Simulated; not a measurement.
CoIr:

```
Ir Co
1.0
     1.32421    0.76453    4.16478
    -1.32421    0.76453    4.16478
     0.00000   -1.52907    4.16478
Ir Co
1 1
Direct
  0.50000 0.50000 0.50000
  0.00000 0.00000 0.00000
```

The cell comes from a database or a generator and needn't be the stable form of this composition.

Base run:

```yaml
Program: an electronic-structure code
Functional: PBEsol
Potentials_or_basis: built-in PAW
Cutoff: 420 eV
Density_cutoff: 1680 eV
k_mesh: 12 × 12 × 12
Occupations: fermi-dirac, width 0.05 eV
Spin: collinear spin, ferromagnetic start
Starting_moments: "[0.6, 2.0] μB"
```

Its results: band gap on the k mesh none (metal or under the smearing width); pressure -5.1 GPa; net moment 1.55 μB per cell; site moments Ir +0.17; Co +1.43 μB.

Question: The run is repeated on the same cell with these changes: functional from PBEsol to LDA; k mesh from 12 × 12 × 12 to 9 × 9 × 9. What comes out?

Answer: Band gap on the k mesh none (metal or under the smearing width); pressure -12.0 GPa; net moment 1.47 μB per cell; site moments Ir +0.15; Co +1.35 μB.

Several settings changed at once, so the effect can't be laid on one alone.

Caveats: the PAW data sets come from PBE, with cores solved anew for the run's functional, which leaves a small shift of forces and pressure.

Not every run made on this cell is shown here.

Wall times with 2 atoms in the input: LDA band structure, 6.9 s on 2 threads of Arm Neoverse V2; PBEsol band structure, 7.9 s on 2 threads of Intel Xeon 6975P-C (Granite Rapids). Launch command: `dft run input.yaml --threads 2 --pin off --max-ram 5632MiB --backend cpu --events-out ev --progress --plain --runs-dir out`. Each time covers all that its run computed. The hosts were shared with other jobs. The program was a development build.
